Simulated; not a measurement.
# CH5GaOSn: one molecule under many settings, part 2 of 2

Gaussian basis; the settings change from run to run.

## 7. rPW86-PBE/x2c-TZVPPall

Set apart from the defaults: charge +1, multiplicity 2, coordinates scaled by 0.92.

in.yaml reads:

```yaml
crystal:
  periodic: [false, false, false]
  atoms:
    - {symbol: O, position_ang: [2.721631, -0.543659, -0.293536]}
    - {symbol: C, position_ang: [1.894496, 0.067415, -0.377317]}
    - {symbol: Ga, position_ang: [0.193795, 1.094199, -0.459639]}
    - {symbol: Sn, position_ang: [-1.143360, -0.691895, 0.480017]}
    - {symbol: H, position_ang: [0.173349, 1.273162, -1.893105]}
    - {symbol: H, position_ang: [0.602316, 2.168251, 0.415988]}
    - {symbol: H, position_ang: [-2.652833, -0.257203, 0.583885]}
    - {symbol: H, position_ang: [-1.104926, -2.007748, -0.387621]}
    - {symbol: H, position_ang: [-0.684477, -1.102541, 1.931327]}
basis:
  gaussian: {orbitals: x2c-TZVPPall}
total_charge: 1
magnetization: {spin_polarized: true, initial_magnetization: 1}
hamiltonian: {xc: {name: rPW86-PBE}}
output: {forces: true}
```

On the command line:

```sh
$ dft run in.yaml --threads 4 --pin off --events-out ev --progress --plain --max-ram 10444MiB
```

Output (excerpt; [...] marks lines left out):

```text
Functional definition: rPW86-PBE
  name "rPW86-PBE"
  cite "Murray, Lee & Langreth, J. Chem. Theory Comput. 5, 2754 (2009) doi:10.1021/ct900365q"
  cite "Perdew, Burke & Ernzerhof, Phys. Rev. Lett. 77, 3865 (1996) doi:10.1103/PhysRevLett.77.3865"
  parent pbe
[...]
1556 factors; their error is unknown
[...]
mean field -224198.79074466 eV, -8239.1535924678 hartree, gradient 4.9e-5 eV, S^2 0.751424; 2 other end points of the search recorded, 0 dependent functions left out
[...]
reference -224198.79086717 eV, -8239.1535969698 hartree; 50, 49 occupied and 190, 191 virtual orbitals, 1556 factors
Total energy: -224198.79086717 eV, -8239.1535969698 hartree
Relativity: scalar
Atom 0 at     2.721631    -0.543659    -0.293536 Å, force    13.247484    -9.565441     1.255492 eV/Å
Atom 1 at     1.894496     0.067415    -0.377317 Å, force   -11.481670     8.436990    -1.145478 eV/Å
Atom 2 at     0.193795     1.094199    -0.459639 Å, force     0.811948     2.068357    -0.950824 eV/Å
Atom 3 at    -1.143360    -0.691895     0.480017 Å, force    -1.294542    -1.132043     0.676989 eV/Å
Atom 4 at     0.173349     1.273162    -1.893105 Å, force    -0.650840    -0.182162    -2.123972 eV/Å
Atom 5 at     0.602316     2.168251     0.415988 Å, force     0.075308     1.333274     1.784174 eV/Å
Atom 6 at    -2.652833    -0.257203     0.583885 Å, force    -2.417309     1.233591    -0.043495 eV/Å
Atom 7 at    -1.104926    -2.007748    -0.387621 Å, force     0.466199    -1.931987    -1.869060 eV/Å
Atom 8 at    -0.684477    -1.102541     1.931327 Å, force     1.243422    -0.260578     2.416173 eV/Å
Dipole moment:     0.396113     0.026769    -0.083842 e Å
```

It took 7.5 s on 4 threads of Intel Xeon 6975P-C, shared host; peak memory 0.61 GiB.

Largest force 16.388 eV/Å, ⟨S²⟩ 0.751.

## 8. wPBEh/def2-SVP

Set apart from the defaults: high accuracy.

in.yaml reads:

```yaml
crystal:
  periodic: [false, false, false]
  atoms:
    - {symbol: O, position_ang: [2.958294, -0.590934, -0.319061]}
    - {symbol: C, position_ang: [2.059235, 0.073277, -0.410127]}
    - {symbol: Ga, position_ang: [0.210647, 1.189347, -0.499607]}
    - {symbol: Sn, position_ang: [-1.242782, -0.752060, 0.521757]}
    - {symbol: H, position_ang: [0.188423, 1.383872, -2.057723]}
    - {symbol: H, position_ang: [0.654691, 2.356795, 0.452161]}
    - {symbol: H, position_ang: [-2.883514, -0.279569, 0.634658]}
    - {symbol: H, position_ang: [-1.201007, -2.182334, -0.421327]}
    - {symbol: H, position_ang: [-0.743997, -1.198414, 2.099269]}
basis:
  gaussian: {orbitals: def2-SVP}
hamiltonian: {xc: {name: wPBEh}}
accuracy: high
output: {forces: true}
```

Launched as before.

Output (excerpt; [...] marks lines left out):

```text
Functional definition: wPBEh
  name "wPBEh"
  cite "Heyd, Scuseria & Ernzerhof, J. Chem. Phys. 118, 8207 (2003) doi:10.1063/1.1564060"
  cite "Krukau, Vydrov, Izmaylov & Scuseria, J. Chem. Phys. 125, 224106 (2006) doi:10.1063/1.2404663"
  cite "Heyd & Scuseria, J. Chem. Phys. 120, 7274 (2004) doi:10.1063/1.1668634"
  cite "Ernzerhof & Perdew, J. Chem. Phys. 109, 3313 (1998) doi:10.1063/1.476928"
  cite "Perdew, Burke & Ernzerhof, Phys. Rev. Lett. 77, 3865 (1996) doi:10.1103/PhysRevLett.77.3865"
  parent pbe
[...]
2510 factors; integrals over basis functions are off by at most 1.9e-8 eV
117 factors; integrals over basis functions are off by at most 2.1e-9 eV
[...]
mean field -61354.52697254 eV, -2254.7372786488 hartree, gradient 8.4e-9 eV, S^2 0.000000; 0 other end points of the search recorded, 0 dependent functions left out
[...]
reference -61354.52697685 eV, -2254.7372788072 hartree; 36, 36 occupied and 75, 75 virtual orbitals, 2510 factors
Total energy: -61354.52697685 eV, -2254.7372788072 hartree
Atom 0 at     2.958294    -0.590934    -0.319061 Å, force     0.541015    -0.388973     0.050321 eV/Å
Atom 1 at     2.059235     0.073277    -0.410127 Å, force    -0.534646     0.406054    -0.058004 eV/Å
Atom 2 at     0.210647     1.189347    -0.499607 Å, force     0.065185    -0.014366    -0.007485 eV/Å
Atom 3 at    -1.242782    -0.752060     0.521757 Å, force     0.017472     0.048854    -0.022095 eV/Å
Atom 4 at     0.188423     1.383872    -2.057723 Å, force    -0.007049     0.014378    -0.027125 eV/Å
Atom 5 at     0.654691     2.356795     0.452161 Å, force    -0.000238     0.029299     0.011866 eV/Å
Atom 6 at    -2.883514    -0.279569     0.634658 Å, force    -0.113928     0.033222     0.007699 eV/Å
Atom 7 at    -1.201007    -2.182334    -0.421327 Å, force     0.000126    -0.098343    -0.065955 eV/Å
Atom 8 at    -0.743997    -1.198414     2.099269 Å, force     0.032063    -0.030126     0.110779 eV/Å
Dipole moment:     0.400697    -0.046315    -0.056240 e Å
```

It took 3.2 s on 4 threads of Intel Xeon 6975P-C, shared host; peak memory 0.56 GiB.

Largest force 0.674 eV/Å, dipole 1.96 D.

## 9. CAM-B3LYP/def2-TZVPP

Set apart from the defaults: D3(BJ) with three-body dispersion.

Edit in.yaml of step 8 so:

```diff
@@ -13,5 +13,4 @@
 basis:
-  gaussian: {orbitals: def2-SVP}
-hamiltonian: {xc: {name: wPBEh}}
-accuracy: high
+  gaussian: {orbitals: def2-TZVPP}
+hamiltonian: {xc: {name: CAM-B3LYP}, dispersion: d3bjatm}
 output: {forces: true}
```

Launched as before.

Output (excerpt; [...] marks lines left out):

```text
Functional definition: CAM-B3LYP
  name "CAM-B3LYP"
  cite "Yanai, Tew & Handy, Chem. Phys. Lett. 393, 51 (2004) doi:10.1016/j.cplett.2004.06.011"
  cite "Iikura, Tsuneda, Yanai & Hirao, J. Chem. Phys. 115, 3540 (2001) doi:10.1063/1.1383587"
  cite "Becke, Phys. Rev. A 38, 3098 (1988) doi:10.1103/PhysRevA.38.3098"
  cite "Lee, Yang & Parr, Phys. Rev. B 37, 785 (1988) doi:10.1103/PhysRevB.37.785"
  cite "Vosko, Wilk & Nusair, Can. J. Phys. 58, 1200 (1980) doi:10.1139/p80-159"
[...]
  # Exact exchange under (alpha + beta erf(omega r))/r, Becke's under what is left of 1/r.
[...]
1461 factors; their error is unknown
341 factors; integrals over basis functions are off by at most 1.2e-5 eV
[...]
mean field -61376.83510088 eV, -2255.5570872443 hartree, gradient 4.2e-5 eV, S^2 0.000000; 0 other end points of the search recorded, 0 dependent functions left out
[...]
Total energy: -61377.01278083 eV, -2255.5636168618 hartree
Atom 0 at     2.958294    -0.590934    -0.319061 Å, force    -0.431041     0.330248    -0.048552 eV/Å
Atom 1 at     2.059235     0.073277    -0.410127 Å, force     0.623241    -0.415648     0.046091 eV/Å
Atom 2 at     0.210647     1.189347    -0.499607 Å, force    -0.160622     0.118778    -0.017256 eV/Å
Atom 3 at    -1.242782    -0.752060     0.521757 Å, force    -0.049110     0.027047    -0.001348 eV/Å
Atom 4 at     0.188423     1.383872    -2.057723 Å, force     0.006911    -0.002647     0.137054 eV/Å
Atom 5 at     0.654691     2.356795     0.452161 Å, force    -0.036544    -0.092576    -0.094330 eV/Å
Atom 6 at    -2.883514    -0.279569     0.634658 Å, force     0.070296    -0.037535     0.001954 eV/Å
Atom 7 at    -1.201007    -2.182334    -0.421327 Å, force    -0.001401     0.058217     0.043627 eV/Å
Atom 8 at    -0.743997    -1.198414     2.099269 Å, force    -0.021730     0.014115    -0.067241 eV/Å
Dipole moment:     0.418984    -0.030485    -0.065742 e Å
```

It took 2.8 s on 4 threads of Intel Xeon 6975P-C, shared host; peak memory 0.8 GiB.

Largest force 0.751 eV/Å, dipole 2.04 D.

## 10. revPBE0/def2-SVP

This run has unrestricted orbitals, D3(BJ) with three-body dispersion.

Edit in.yaml of step 9 so:

```diff
@@ -13,4 +13,5 @@
 basis:
-  gaussian: {orbitals: def2-TZVPP}
-hamiltonian: {xc: {name: CAM-B3LYP}, dispersion: d3bjatm}
+  gaussian: {orbitals: def2-SVP}
+magnetization: {spin_polarized: true, initial_magnetization: 0}
+hamiltonian: {xc: {name: revPBE0}, dispersion: d3bjatm}
 output: {forces: true}
```

The command is unchanged.

Output (excerpt; [...] marks lines left out):

```text
Functional definition: revPBE0
  name "revPBE0"
  cite "Zhang & Yang, Phys. Rev. Lett. 80, 890 (1998) doi:10.1103/PhysRevLett.80.890"
  cite "Adamo & Barone, J. Chem. Phys. 110, 6158 (1999) doi:10.1063/1.478522"
  cite "Perdew, Burke & Ernzerhof, Phys. Rev. Lett. 77, 3865 (1996) doi:10.1103/PhysRevLett.77.3865"
[...]
1194 factors; integrals over basis functions are off by at most 1.3e-3 eV
[...]
mean field -61360.58157101 eV, -2254.9597810387 hartree, gradient 3.2e-5 eV, S^2 0.000000; 0 other end points of the search recorded, 0 dependent functions left out
[...]
reference -61360.58161294 eV, -2254.9597825795 hartree; 36, 36 occupied and 75, 75 virtual orbitals, 1194 factors
Total energy: -61360.95048795 eV, -2254.9733384861 hartree
Atom 0 at     2.958294    -0.590934    -0.319061 Å, force     0.705157    -0.520546     0.070946 eV/Å
Atom 1 at     2.059235     0.073277    -0.410127 Å, force    -0.644263     0.489353    -0.070058 eV/Å
Atom 2 at     0.210647     1.189347    -0.499607 Å, force    -0.009267     0.020493    -0.007167 eV/Å
Atom 3 at    -1.242782    -0.752060     0.521757 Å, force     0.020797     0.039910    -0.019287 eV/Å
Atom 4 at     0.188423     1.383872    -2.057723 Å, force    -0.007749     0.013495    -0.063066 eV/Å
Atom 5 at     0.654691     2.356795     0.452161 Å, force     0.010485     0.052245     0.037392 eV/Å
Atom 6 at    -2.883514    -0.279569     0.634658 Å, force    -0.119291     0.036266     0.007502 eV/Å
Atom 7 at    -1.201007    -2.182334    -0.421327 Å, force     0.005331    -0.101424    -0.070916 eV/Å
Atom 8 at    -0.743997    -1.198414     2.099269 Å, force     0.038801    -0.029792     0.114653 eV/Å
Dipole moment:     0.409242    -0.045207    -0.058245 e Å
```

It took 1.6 s on 4 threads of Intel Xeon 6975P-C, shared host; peak memory 0.4 GiB.

Largest force 0.879 eV/Å, dipole 2.00 D, ⟨S²⟩ 0.000.

## 11. The runs in one table

| level | charge | multiplicity | geometry | functions | energy (eV) | time |
| --- | --- | --- | --- | --- | --- | --- |
| BHLYP/x2c-TZVPPall | 0 | 1 | relaxed | 240 | -224135.292 | 3.7 s |
| PBE-QIDH/def2-TZVP | 0 | 1 | shaken | 190 | -61349.046 | 2.4 s |
| revPBE0/def2-TZVPP | 0 | 1 | relaxed | 230 | -61371.665 | 10 s |
| r2SCAN50/x2c-TZVPPall | 0 | 1 | relaxed | 240 | -224132.402 | 25 s |
| CAM-B3LYP/def2-TZVP | 0 | 1 | relaxed | 190 | -61376.992 | 2.8 s |
| rPW86-PBE/x2c-TZVPPall | 1 | 2 | scaled | 240 | -224198.791 | 7.5 s |
| wPBEh/def2-SVP | 0 | 1 | relaxed | 111 | -61354.527 | 3.2 s |
| CAM-B3LYP/def2-TZVPP | 0 | 1 | relaxed | 230 | -61377.013 | 2.8 s |
| revPBE0/def2-SVP | 0 | 1 | relaxed | 111 | -61360.950 | 1.6 s |

## 12. What came out

What follows sums up all 2 parts.

```
                                         quantity                        value
                                             runs                            9
                                         quickest      revPBE0/def2-SVP, 1.6 s
                                          slowest  r2SCAN50/x2c-TZVPPall, 25 s
spread of total energies, same state and geometry                  162780.8 eV
                  dipole, same state and geometry               1.89 to 2.04 D
```

What this shows: Run time spans a factor of 16, from revPBE0/def2-SVP to r2SCAN50/x2c-TZVPPall. The jobs differ in tasks and options as well as level. The totals spread over 162781 eV; they can't be compared across methods or bases. Some of these runs are scalar-relativistic and others not, which shifts the totals of all-electron atoms past neon by several eV an atom and more; core potentials, where a basis has them, take the core out of the total altogether. At the PBE0-D4/def2-TZVP geometry and in the same state, the sound runs without point charges leave forces up to 2.20 eV/Å (r2SCAN50/x2c-TZVPPall). At that geometry and state the dipole changes by 8 % between the lowest and highest value.
